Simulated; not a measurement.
**YCl: stress in a strained cell**

Aim: deform YCl (equal xy, yz and zx engineering shear strains of +1 %) and compute stress, forces and field gradients with LAPW, PAW and all-electron datasets made for the crystal.

Method: DFT PBEsol, scalar-relativistic.

## (1) The starting structure

The structure is trigonal, space group R-3m (No. 166). Conventional cell: a = 3.752 Å, b = 3.752 Å, c = 27.525 Å, α = 90.00°, β = 90.00°, γ = 120.00°. Y (site symmetry 3m) has 3 Cl at 2.75 Å in its first shell of neighbours. Cl (site symmetry 3m) is surrounded by 3 Y at 2.75 Å.

Structure file:

```xyz
4
Lattice="1.8762 1.0832 9.1750 -1.8762 1.0832 9.1750 0.0000 -2.1664 9.1750" Properties=species:S:1:pos:R:3 pbc="T T T"
Y     0.0000    0.0000    5.9682
Y     0.0000    0.0000   21.5568
Cl    0.0000    0.0000   10.6880
Cl    0.0000    0.0000   16.8370
```

Atoms are numbered in the order of the input: Y1, Y2, Cl3, Cl4.

## (2) The deformed structure

Space group R-3m before, P-1 after.

## (3) Full-potential LAPW

input.yaml

```yaml
crystal:
  lattice:
    - [1.9274416033, 1.1384518203, 9.1897967334]
    - [-1.8248596427, 1.1196903141, 9.1710352272]
    - [0.0350430393, -2.1205171344, 9.1641680393]
  atoms:
    - { symbol: "Y", position: [0.21683, 0.21683, 0.21683] }
    - { symbol: "Y", position: [0.78317, 0.78317, 0.78317] }
    - { symbol: Cl, position: [0.3883, 0.3883, 0.3883] }
    - { symbol: Cl, position: [0.6117, 0.6117, 0.6117] }
kpoints:
  mp_grid: { grid: [8, 8, 8] }
  band_path:
    path:
      - [0.0, 0.0, 0.0]
      - [-0.5, -0.5, -0.5]
      - [0.5, 0.0, 0.0]
      - [0.0, 0.0, 0.0]
      - [0.0, 0.0, 0.5]
      - [0.0, -0.5, 0.0]
      - [0.0, 0.0, 0.0]
      - [0.5, 0.0, 0.5]
      - [-0.5, -0.5, 0.0]
    npoints: 5
scf:
  occupations: { method: fermi_dirac, width: 0.02 }
hamiltonian:
  xc: pbesol
  pseudopotentials: { kind: all_electron, lapw: { basis_error: 0.001 } }
output:
  forces: true
  stress: true
  eigenvalues: true
```

Started as:

```console
> dft run input.yaml --threads 1 --pin off --max-ram 4096MiB --backend cpu --events-out ev --progress --plain --runs-dir out
```

Standard output, cut to the lines that bear on the results:

```text
LAPW: plane waves up to 7.207 Å⁻¹, error target 1.0e-3 eV per atom; small_component_spin mean_spin; Cl in spheres of 1.290 Å, 15 of its electrons in bands, Dirac shells []; Y in spheres of 1.449 Å, 27 of its electrons in bands, Dirac shells []
[...]
Pseudopotentials: kind: all_electron
Pseudopotential: Y, LAPW, valence charge 27, Koelling and Harmon's equation, gaussian nucleus
Pseudopotential: Cl, LAPW, valence charge 15, Koelling and Harmon's equation, gaussian nucleus
Functional definition: PBEsol
[...]
Crystal: 4 atoms, lattice volume = 111.866 Å³
Basis set: ecut = 197.90326590280984 eV, 729 PW (Γ), FFT grids on a1−a2, a2−a3, a3, exchange–correlation at level 2
Bands: 51, of which v1, the nominal top of the filled ones, is band 42 counted from 1 (41 counted from 0)
Symmetry: 2 space group operations
Space group: P-1 (ITA 2), of the structure as read, at distance tolerance 4.8e-5 Å
k-points: 260 of 512
[...]
SCF iter   1: F=—  HF=-209216.537964 eV  |F-HF|=—  |Δ(HF+E_count)|=         —  Δρ=2.13e-2  dr2=1.85e0  ethr=2.20e-3  ⟨swp⟩=2.0  Hψ=80811  notcnv=0
[...]
the basis was enlarged: its passes take 575.8 KiB over the memory plan, 1 of 1 planned eigensolver slots
[...]
SCF iter  10: F=-209216.080626 eV  HF=-209216.080626 eV  |F-HF|=1.95e-8  |Δ(HF+E_count)|=   1.74e-7  Δρ=1.11e-5  dr2=3.97e-8  ethr=4.19e-10  ⟨swp⟩=3.0  Hψ=40613  notcnv=0
[...]
NSCF: frozen V_eff on 41 k-points
SCF converged after 10 iterations
Free energy (F): -209216.080626 eV
[...]
E sigma→0 (E₀):  -209216.071022 eV
Entropy (-TS):   -0.019207 eV (-4.802 meV/atom)
Fermi energy:    8.532444 eV
[...]
--- Forces (eV/Å), atoms counted from 1 ---
  atom   1  Y      0.00570515     0.01291936     0.12025619
  atom   2  Y     -0.00570515    -0.01291936    -0.12025619
  atom   3  Cl    -0.00367166     0.02270263     0.00368691
  atom   4  Cl     0.00367166    -0.02270263    -0.00368691
[...]
--- Stress (GPa, compression-positive) ---
       -1.280082      -0.020892       0.019144
       -0.020892      -1.684671      -0.178013
        0.019144      -0.178013       0.907652
  P = ⅓ Tr σ = -0.6857 GPa (-6.857 kbar)
--- Band table (eV; the first three rows and the last of 260) ---
[...]
```

Run time: 4.2 min. Hardware: 1 thread of Arm Neoverse V2, shared host; peak memory 1.6 GiB.

This run gives: pressure -0.69 GPa; no gap; largest force 0.121 eV/Å.

## (4) PAW on the default files

input.yaml

```yaml
crystal:
  lattice:
    - [1.9274416033, 1.1384518203, 9.1897967334]
    - [-1.8248596427, 1.1196903141, 9.1710352272]
    - [0.0350430393, -2.1205171344, 9.1641680393]
  atoms:
    - { symbol: "Y", position: [0.21683, 0.21683, 0.21683] }
    - { symbol: "Y", position: [0.78317, 0.78317, 0.78317] }
    - { symbol: Cl, position: [0.3883, 0.3883, 0.3883] }
    - { symbol: Cl, position: [0.6117, 0.6117, 0.6117] }
kpoints:
  mp_grid: { grid: [8, 8, 8] }
scf:
  occupations: { method: fermi_dirac, width: 0.02 }
hamiltonian:
  xc: pbesol
  pseudopotentials: { kind: paw }
output:
  forces: true
  stress: true
  eigenvalues: true
  efg: { contact_densities: true }
```

Started as:

```console
> dft run input.yaml --threads 1 --pin off --max-ram 4096MiB --backend cpu --events-out ev --progress --plain --runs-dir out
```

Standard output:

```text
basis.fft_grid_basis auto: the FFT boxes are laid along the combinations [[1, -1, 0], [0, 1, -1], [0, 0, 1]] of the cell's own vectors, 3.752, 3.736 and 9.406 Å long. The dense box has 27×25×64 points. Along the cell's own vectors, as sized, it would have 64×64×64, 6.07 times as many. basis.fft_grid_basis: typed keeps the cell's own vectors: state it where this run's energies or levels are differenced outside the engine with another run's, or held beside a run that keeps those vectors.
Y: output.efg is read without spin–orbit coupling, which moves field gradients at and beside such atoms by some per cent and up to a factor of two; PAW files take it under magnetization.noncollinear and magnetization.spin_orbit
Engine: dft
Pseudopotentials: kind: paw
Pseudopotential: Y, paw, valence charge 11, recommended cutoff 420 eV (normal)
Pseudopotential: Cl, paw, valence charge 7, recommended cutoff 420 eV (normal)
[... 1 set-up line as earlier in the session ...]
  exchange = pbesol_x
  correlation = pbesol_c
Crystal: 4 atoms, lattice volume = 111.866 Å³
Basis set: ecut = 420 eV, 2189 PW (Γ), FFT grids on a1−a2, a2−a3, a3, exchange–correlation on 54×50×128 points (8 copies of the dense FFT grid, shifted against one another)
Bands: 22, of which v1, the nominal top of the filled ones, is band 18 counted from 1 (17 counted from 0)
[... 2 set-up lines as earlier in the session ...]
k-points: 260 of 512
Non-local potential: Y, projectors of the file, l = 0: 3, l = 1: 2, l = 2: 2, l = 3: 1
Non-local potential: Cl, projectors of the file, l = 0: 2, l = 1: 2, l = 2: 2
PAW form: soft (Blöchl's): semilocal exchange-correlation on the pseudo side does not see the compensation charge
PAW frozen core: Y, regenerated for the run's functional, and the local potential with it (the file was generated under x = pbe(κ = 0.804, μ = 0.2195149727645171), c = pbe(β = 0.06672455060314922))
PAW frozen core: Cl, regenerated for the run's functional, and the local potential with it (the file was generated under x = pbe(κ = 0.804, μ = 0.2195149727645171), c = pbe(β = 0.06672455060314922))
PAW one-centre angular grid: Y, 590 points (default); XC on 64 Gauss nodes
PAW one-centre angular grid: Cl, 110 points (default); XC on 64 Gauss nodes
Initial density: superposition of atomic densities (neutral atoms: chi_scale 0, normalization atom), corrected by the library's trained network
Initial wavefunctions: pseudopotential atomic-orbital guess
Functional: x = pbesol(κ = 0.804, μ = 0.12345679012345678), c = pbesol(β = 0.046)
SCF iter   1: F=—  HF=-9717.657564 eV  |F-HF|=—  |Δ(HF+E_count)|=         —  Δρ=3.94e-3  dr2=2.14e-2  ethr=1.77e-3  ⟨swp⟩=6.2  Hψ=25868  notcnv=0
preconditioner: auto → LDOS  [metal: Δε(μ)=0.000 eV  Ē_g=5.630 eV  σ=0.020 eV  W_gap=0.00  n_scr=30 (ndim 8)  ℏωp=14.0 eV  f_vac=0.035  D(μ)=14.92/eV (n_scr^D=212)  β→1.0]
SCF iter   2: F=—  HF=-9717.654535 eV  |F-HF|=—  |Δ(HF+E_count)|=   3.03e-3  Δρ=1.50e-3  dr2=2.18e-3  ethr=5.95e-5  ⟨swp⟩=2.1  Hψ=11454  notcnv=0
SCF iter   3: F=—  HF=-9717.654508 eV  |F-HF|=—  |Δ(HF+E_count)|=   2.68e-5  Δρ=3.81e-4  dr2=2.94e-4  ethr=6.07e-6  ⟨swp⟩=2.4  Hψ=10200  notcnv=0
SCF iter   4: F=—  HF=-9717.654464 eV  |F-HF|=—  |Δ(HF+E_count)|=   4.42e-5  Δρ=1.23e-4  dr2=2.80e-5  ethr=8.18e-7  ⟨swp⟩=2.0  Hψ=9460  notcnv=0
SCF iter   5: F=—  HF=-9717.654466 eV  |F-HF|=—  |Δ(HF+E_count)|=   2.14e-6  Δρ=4.27e-5  dr2=1.44e-5  ethr=7.78e-8  ⟨swp⟩=3.0  Hψ=11271  notcnv=0
SCF iter   6: F=—  HF=-9717.654465 eV  |F-HF|=—  |Δ(HF+E_count)|=   1.50e-6  Δρ=2.75e-5  dr2=4.72e-6  ethr=4.00e-8  ⟨swp⟩=1.0  Hψ=5720  notcnv=0
SCF iter   7: F=—  HF=-9717.654464 eV  |F-HF|=—  |Δ(HF+E_count)|=   7.21e-7  Δρ=8.28e-6  dr2=1.43e-7  ethr=1.31e-8  ⟨swp⟩=2.0  Hψ=7275  notcnv=0
SCF iter   8: F=-9717.654464 eV  HF=-9717.654464 eV  |F-HF|=9.86e-9  |Δ(HF+E_count)|=   9.26e-9  Δρ=3.88e-6  dr2=1.94e-8  ethr=2.78e-10  ⟨swp⟩=5.0  Hψ=22531  notcnv=0
SCF 1 converged in 8 iterations: F = -9717.654464 eV  dr2 = 1.94e-8
SCF converged after 8 iterations
Free energy (F): -9717.654464 eV
Harris-Foulkes:  -9717.654464 eV  (|F-HF|=9.86e-9)
Internal energy: -9717.635235 eV  (E = F + TS)
E sigma→0 (E₀):  -9717.644849 eV
Entropy (-TS):   -0.019229 eV (-4.807 meV/atom)
Fermi energy:    7.420108 eV
--- Per-component energies (eV) ---
  E_band       = -302.818555
  E_kinetic    = 931.660938
  E_local      = -1930.213068  (includes V_loc(G=0)·N_el)
  E_nonlocal   = 160.488458
  E_hartree    = 638.976429
  E_xc         = -555.356145
  E_vxc        = -639.052413  (∫ρ·V_xc dr)
  E_paw        = -6830.352387  (= ΣΔE_a)
  E_vpaw       = -103.656579  (= ΣTr[D̂ρ^β])
  E_aug_tail   = 0.000193  (compensation charges beyond the density's cutoff)
  E_ewald      = -2133.294062
  E_core_change = 0.454410  (= ΣΔE_core)
  E_smearing   = -0.019229  (= −TS)
  E_closure    = -0.000000  (closes the sum)
  Σ components = -9717.654464   (vs F -9717.654464, Δ=0.00e0)
--- Forces (eV/Å), atoms counted from 1 ---
  atom   1  Y      0.00567105     0.01287103     0.12162999
  atom   2  Y     -0.00567105    -0.01287103    -0.12162999
  atom   3  Cl    -0.00370522     0.02265136     0.00536719
  atom   4  Cl     0.00370522    -0.02265136    -0.00536719
  max |Σ_I F_I| component: 0.00e0 eV/Å
--- Stress (GPa, compression-positive) ---
       -1.283347      -0.020885       0.019220
       -0.020885      -1.687896      -0.177847
        0.019220      -0.177847       0.899166
  P = ⅓ Tr σ = -0.6907 GPa (-6.907 kbar)
--- PAW observables at the nuclei: V_zz in 10²¹ V/m², potentials from the cell's mean, atoms counted from 1 ---
  atom   1  Y  V_zz =    -3.540372   η = 0.2934   by run symmetry: allowed
            electrostatic potential = -5712.087417 V   contact ρ = 443154.222928 e/Å³
  atom   2  Y  V_zz =    -3.540372   η = 0.2934   by run symmetry: allowed
            electrostatic potential = -5712.087417 V   contact ρ = 443154.222928 e/Å³
  atom   3  Cl V_zz =    -0.645458   η = 0.2037   by run symmetry: allowed
            electrostatic potential = -1775.661758 V   contact ρ = 24017.806613 e/Å³
  atom   4  Cl V_zz =    -0.645458   η = 0.2037   by run symmetry: allowed
            electrostatic potential = -1775.661758 V   contact ρ = 24017.806613 e/Å³
--- Band table (eV; the first three rows and the last of 260) ---
  k-point 0: bands = ["-35.2871", "-35.2465", "-15.5151", "-15.2201", "-15.1885", "-15.1859", "-15.1356", "-15.1297", "-9.1505", "-8.9482", "1.5114", "2.5255", "3.1425", "3.1870", "3.2543", "3.3080", "5.3820", "7.4903", "9.1012", "9.2225", "9.4244", "9.6828"]
  k-point 1: bands = ["-35.2820", "-35.2440", "-15.4934", "-15.2854", "-15.2011", "-15.1938", "-15.1619", "-15.1378", "-9.1052", "-8.9225", "1.6512", "2.5790", "2.9032", "2.9469", "3.1085", "3.2408", "5.6438", "7.4213", "8.7077", "9.2476", "9.4816", "9.7903"]
  k-point 2: bands = ["-35.2691", "-35.2384", "-15.4522", "-15.3946", "-15.3089", "-15.2328", "-15.1585", "-15.1577", "-8.9969", "-8.8629", "1.9087", "2.2767", "2.4071", "2.7569", "2.9938", "3.1480", "6.0695", "7.3439", "7.9977", "9.1585", "9.5245", "10.1995"]
  k-point 259: bands = ["-35.2871", "-35.2465", "-15.5138", "-15.2216", "-15.1885", "-15.1859", "-15.1356", "-15.1297", "-9.1274", "-8.9719", "1.6905", "2.2309", "3.1715", "3.2136", "3.2243", "3.2803", "5.7711", "7.1834", "9.0640", "9.1847", "9.3132", "9.7366"]
```

Wall time 30 s (1 thread of Arm Neoverse V2, shared host); peak memory 0.72 GiB.

Result: pressure -0.69 GPa; no gap; largest force 0.122 eV/Å; Vzz Y1 -3.54 (η = 0.29), Cl3 -0.65 (η = 0.20) (10²¹ V/m²).

## (5) All-electron PAW on datasets made for the crystal

input.yaml: that of step 4 with these lines changed.

```diff
@@ -16,3 +16,3 @@
   xc: pbesol
-  pseudopotentials: { kind: paw }
+  pseudopotentials: { kind: all_electron, datasets: crystal }
 output:
```

Started as:

```console
> dft run input.yaml --threads 1 --pin off --max-ram 4096MiB --backend cpu --events-out ev --progress --plain --runs-dir out
```

Standard output, cut to the lines that bear on the results:

```text
[...]
band count auto-derived: 29 (N_el = 36.0; filled up to band 18; 22 by the electrons, moments and atoms)
Y: output.efg is read without spin–orbit coupling, which moves field gradients at and beside such atoms by some per cent and up to a factor of two; PAW files take it under magnetization.noncollinear and magnetization.spin_orbit
[...]
[... 1 set-up line as earlier in the session ...]
Pseudopotential: Y, paw, valence charge 11, recommended cutoff 220 eV (normal), Koelling and Harmon's equation, gaussian nucleus
Pseudopotential: Cl, paw, valence charge 7, recommended cutoff 220 eV (normal), Koelling and Harmon's equation, gaussian nucleus
[... 1 set-up line as earlier in the session ...]
[...]
Crystal: 4 atoms, lattice volume = 111.866 Å³
Basis set: ecut = 220 eV, 845 PW (Γ), FFT grids on a1−a2, a2−a3, a3, exchange–correlation on 40×40×96 points (8 copies of the dense FFT grid, shifted against one another)
[...]
--- Stress (GPa, compression-positive) ---
       -1.278821      -0.020713       0.019045
       -0.020713      -1.683730      -0.178177
        0.019045      -0.178177       0.909347
  P = ⅓ Tr σ = -0.6844 GPa (-6.844 kbar)
--- PAW observables at the nuclei: V_zz in 10²¹ V/m², potentials from the cell's mean, atoms counted from 1 ---
  atom   1  Y  V_zz =    -3.495773   η = 0.2944   by run symmetry: allowed
            electrostatic potential = -5710.171344 V   contact ρ = 443219.059908 e/Å³
  atom   2  Y  V_zz =    -3.495773   η = 0.2944   by run symmetry: allowed
            electrostatic potential = -5710.171344 V   contact ρ = 443219.059908 e/Å³
  atom   3  Cl V_zz =    -0.641933   η = 0.2029   by run symmetry: allowed
            electrostatic potential = -1774.219993 V   contact ρ = 24042.437201 e/Å³
  atom   4  Cl V_zz =    -0.641933   η = 0.2029   by run symmetry: allowed
            electrostatic potential = -1774.219993 V   contact ρ = 24042.437201 e/Å³
--- Band table (eV; the first three rows and the last of 260) ---
[... band rows left out ...]
[...]
```

It took 1.7 min on 1 thread of Arm Neoverse V2, shared host; peak memory 1.5 GiB.

Read from it: pressure -0.68 GPa; no gap; largest force 0.121 eV/Å; Vzz Y1 -3.50 (η = 0.29), Cl3 -0.64 (η = 0.20) (10²¹ V/m²).

## (6) Side by side

Stress (GPa, compression positive):

```tsv
method	xx	yy	zz	yz	xz	xy
LAPW	-1.28	-1.68	0.91	-0.18	0.02	-0.02
PAW	-1.28	-1.69	0.90	-0.18	0.02	-0.02
crystal datasets	-1.28	-1.68	0.91	-0.18	0.02	-0.02
```

Forces (eV/Å):

```tsv
atom	LAPW x	LAPW y	LAPW z	PAW x	PAW y	PAW z	crystal datasets x	crystal datasets y	crystal datasets z
Y1	0.006	0.013	0.120	0.006	0.013	0.122	0.006	0.013	0.120
Y2	-0.006	-0.013	-0.120	-0.006	-0.013	-0.122	-0.006	-0.013	-0.120
Cl3	-0.004	0.023	0.004	-0.004	0.023	0.005	-0.004	0.023	0.003
Cl4	0.004	-0.023	-0.004	0.004	-0.023	-0.005	0.004	-0.023	-0.003
```

| method | pressure (GPa) | largest force (eV/Å) | Vzz Y1 (10²¹ V/m²) | Vzz Cl3 (10²¹ V/m²) | SCF cycles, by the record's count |
| --- | --- | --- | --- | --- | --- |
| LAPW | -0.69 | 0.121 | – | – | 10 |
| PAW | -0.69 | 0.122 | -3.54 | -0.65 | 8 |
| crystal datasets | -0.68 | 0.121 | -3.50 | -0.64 | 12 |

## (7) Summary of results

| quantity | value |
| --- | --- |
| pressure | LAPW -0.69, PAW -0.69, crystal datasets -0.68 GPa |
| largest shear or deviatoric stress (LAPW) | 1.59 GPa |

What this shows: The largest part of the stress beyond the pressure is 1.59 GPa in size, in the zz component; the atoms are carried along and not relaxed. No run of the undeformed cell stands beside it, so pressure and stress hold what the given cell had before the change, as far as its symmetry allows. PAW: stress within 0.01 GPa of LAPW, forces within 2 meV/Å. Crystal datasets: stress within 0.01 GPa of LAPW, forces within 1 meV/Å.
